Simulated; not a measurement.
# GeCN (quartet): from a generated start to a stationary point

Where does this start of GeCN (quartet) end when it is relaxed?

Method: UKS PBE0/def2-TZVP; program: unnamed code, Gaussian basis.

### 1 Where the work starts

3 atoms, charge 0, spin multiplicity 4.

Atoms are counted from 1 here; the program's logs count them from 0.

Bond lengths: C1–Ge2 1.849 Å, Ge2–N3 1.650 Å. Angles: C1–Ge2–N3 180.0°.

The start was built by rule and, where that kept it together, relaxed with GFN2-xTB. Sticks and bond lists go by distance. No spin-orbit coupling is included. 

### 2 Relaxation

in.yaml

```yaml
crystal:
  periodic: [false, false, false]
  atoms:
    - {symbol: C, position_ang: [0.000000, 0.000000, -1.782942]}
    - {symbol: Ge, position_ang: [0.000000, 0.000000, 0.066350]}
    - {symbol: N, position_ang: [0.000000, 0.000000, 1.716592]}
basis:
  gaussian: {orbitals: def2-TZVP}
magnetization: {spin_polarized: true, initial_magnetization: 3}
hamiltonian: {xc: pbe0}
relax: {f_tol: 0.004, max_steps: 80}
```

On the command line:

```console
dft run in.yaml --threads 1 --pin off --events-out ev --progress --plain --max-ram 2176MiB
```

Log:

```text
Functional definition: PBE0
  name "PBE0"
  cite "Adamo & Barone, J. Chem. Phys. 110, 6158 (1999) doi:10.1063/1.478522"
  cite "Perdew, Burke & Ernzerhof, Phys. Rev. Lett. 77, 3865 (1996) doi:10.1103/PhysRevLett.77.3865"
  parent pbe
  parameter a = 0.25
  parameter kappa = 0.804
  parameter beta = 0.06672455060314922
  exchange = (1 - a)*pbe_x(kappa = kappa, mu = beta*pi^2/3) + a*exact_x
  correlation = pbe_c(beta = beta)
736 factors; their error is unknown
mean field evaluation 1: about -59014.3266 eV, gradient 5.2e1 eV
mean field evaluation 2: about -58874.9778 eV, gradient 1.3e2 eV
mean field evaluation 4: about -59018.7312 eV, gradient 3.9e1 eV
mean field evaluation 8: about -59026.6697 eV, gradient 7.5e-1 eV
mean field evaluation 16: about -59026.9593 eV, gradient 5.8e-3 eV
mean field evaluation 32: about -59026.8564 eV, gradient 5.9e-1 eV
mean field -59026.95932348 eV, -2169.2007452278 hartree, gradient 1.3e-5 eV, S^2 3.942978; 2 other end points of the search recorded, 0 dependent functions left out
the calculation of the forces begins
reference -59026.95934438 eV, -2169.2007459959 hartree; 24, 21 occupied and 86, 89 virtual orbitals, 736 factors
relax step   1: F+E_penalty+E_count = -59026.95932348 eV  Δ(F+E_penalty+E_count) = +0.000e0 eV  max|allowed force component| = 1.319e0 eV/Å  Δτ_max = 0.0000 Å  (92 SCF iters, accepted)
these checks for a lower state are left out or cut short: starts, cluster_reference, orbital_swaps, neighbouring_geometries, increment
736 factors; their error is unknown
mean field -59026.97209035 eV, -2169.2012144015 hartree, gradient 1.7e-5 eV, S^2 3.955056; 0 other end points of the search recorded, 0 dependent functions left out
the calculation of the forces begins
reference -59026.97211120 eV, -2169.2012151679 hartree; 24, 21 occupied and 86, 89 virtual orbitals, 736 factors
relax step   2: F+E_penalty+E_count = -59026.97209035 eV  Δ(F+E_penalty+E_count) = -1.277e-2 eV  max|allowed force component| = 7.989e-1 eV/Å  Δτ_max = 0.0081 Å  (63 SCF iters, accepted)
these checks for a lower state are left out or cut short: starts, cluster_reference, orbital_swaps, neighbouring_geometries, increment
736 factors; their error is unknown
mean field evaluation 64: about -59026.9801 eV, gradient 2.1e-5 eV
mean field -59026.98014475 eV, -2169.2015103954 hartree, gradient 5.3e-6 eV, S^2 3.971151; 0 other end points of the search recorded, 0 dependent functions left out
the calculation of the forces begins
reference -59026.98016549 eV, -2169.2015111576 hartree; 24, 21 occupied and 86, 89 virtual orbitals, 736 factors
relax step   3: F+E_penalty+E_count = -59026.98014475 eV  Δ(F+E_penalty+E_count) = -8.054e-3 eV  max|allowed force component| = 8.645e-2 eV/Å  Δτ_max = 0.0160 Å  (63 SCF iters, accepted)
these checks for a lower state are left out or cut short: starts, cluster_reference, orbital_swaps, neighbouring_geometries, increment
736 factors; their error is unknown
mean field -59026.98036994 eV, -2169.2015186710 hartree, gradient 3.3e-6 eV, S^2 3.973528; 0 other end points of the search recorded, 0 dependent functions left out
the calculation of the forces begins
reference -59026.98039071 eV, -2169.2015194343 hartree; 24, 21 occupied and 86, 89 virtual orbitals, 736 factors
relax step   4: F+E_penalty+E_count = -59026.98036994 eV  Δ(F+E_penalty+E_count) = -2.252e-4 eV  max|allowed force component| = 4.736e-2 eV/Å  Δτ_max = 0.0054 Å  (65 SCF iters, accepted)
these checks for a lower state are left out or cut short: starts, cluster_reference, orbital_swaps, neighbouring_geometries, increment
736 factors; their error is unknown
mean field -59026.98042890 eV, -2169.2015208377 hartree, gradient 1.5e-5 eV, S^2 3.972582; 0 other end points of the search recorded, 0 dependent functions left out
the calculation of the forces begins
reference -59026.98044966 eV, -2169.2015216006 hartree; 24, 21 occupied and 86, 89 virtual orbitals, 736 factors
relax step   5: F+E_penalty+E_count = -59026.98042890 eV  Δ(F+E_penalty+E_count) = -5.896e-5 eV  max|allowed force component| = 1.454e-4 eV/Å  Δτ_max = 0.0016 Å  (53 SCF iters, accepted)
736 factors; their error is unknown
mean field evaluation 96: about -58880.8558 eV, gradient 1.3e2 eV
mean field evaluation 128: about -59025.9773 eV, gradient 5.2e0 eV
mean field -59026.98042890 eV, -2169.2015208377 hartree, gradient 1.5e-5 eV, S^2 3.972582; 3 other end points of the search recorded, 0 dependent functions left out
the calculation of the forces begins
reference -59026.98044966 eV, -2169.2015216006 hartree; 24, 21 occupied and 86, 89 virtual orbitals, 736 factors
Total energy: -59026.98044966 eV, -2169.2015216006 hartree
Atom 0 at    -0.000000     0.000000    -1.766184 Å, force     0.000000     0.000000     0.000145 eV/Å
Atom 1 at     0.000000    -0.000000     0.043815 Å, force    -0.000000    -0.000000    -0.000078 eV/Å
Atom 2 at    -0.000000     0.000000     1.722369 Å, force     0.000000     0.000000    -0.000067 eV/Å
Dipole moment:    -0.000000    -0.000000    -0.424134 e Å
```

Run time: 31 s. Hardware: 1 thread of Intel Xeon 6975P-C, shared host; peak memory 0.35 GiB.

Step by step:

```
step  energy from step 1 (eV)  largest force component (eV/Å)
   1                   0.0000                          1.3190
   2                  -0.0128                          0.7989
   3                  -0.0208                          0.0865
   4                  -0.0210                          0.0474
   5                  -0.0211                          0.0001
```

Bonds that changed most:

```
  bond  before (Å)  after (Å)  change (Å)
C1–Ge2       1.849      1.810      -0.039
Ge2–N3       1.650      1.679      +0.028
```

Mulliken charges at the end point, from the report:

```
atom  value (e)
  C1      -0.01
 Ge2       0.44
  N3      -0.43
```

At the end: Bond lengths: C1–Ge2 1.810 Å, Ge2–N3 1.679 Å. Angles: C1–Ge2–N3 180.0°.

### 3 Outcome

| quantity | value |
| --- | --- |
| steps | 5 |
| energy gained | 0.021 eV |
| shift from the start (rms) | 0.017 Å |
| total energy | -59026.9804 eV |
| dipole moment | 2.04 D |
| ⟨S²⟩ | 3.973 |

The bonds of the start are those of the end. C1–Ge2 went from 1.849 to 1.810 Å. The determinant is spin-contaminated (excess 0.22). No vibrations were run, so this is a stationary point, not a proven minimum, and this spin need not be the ground state's.
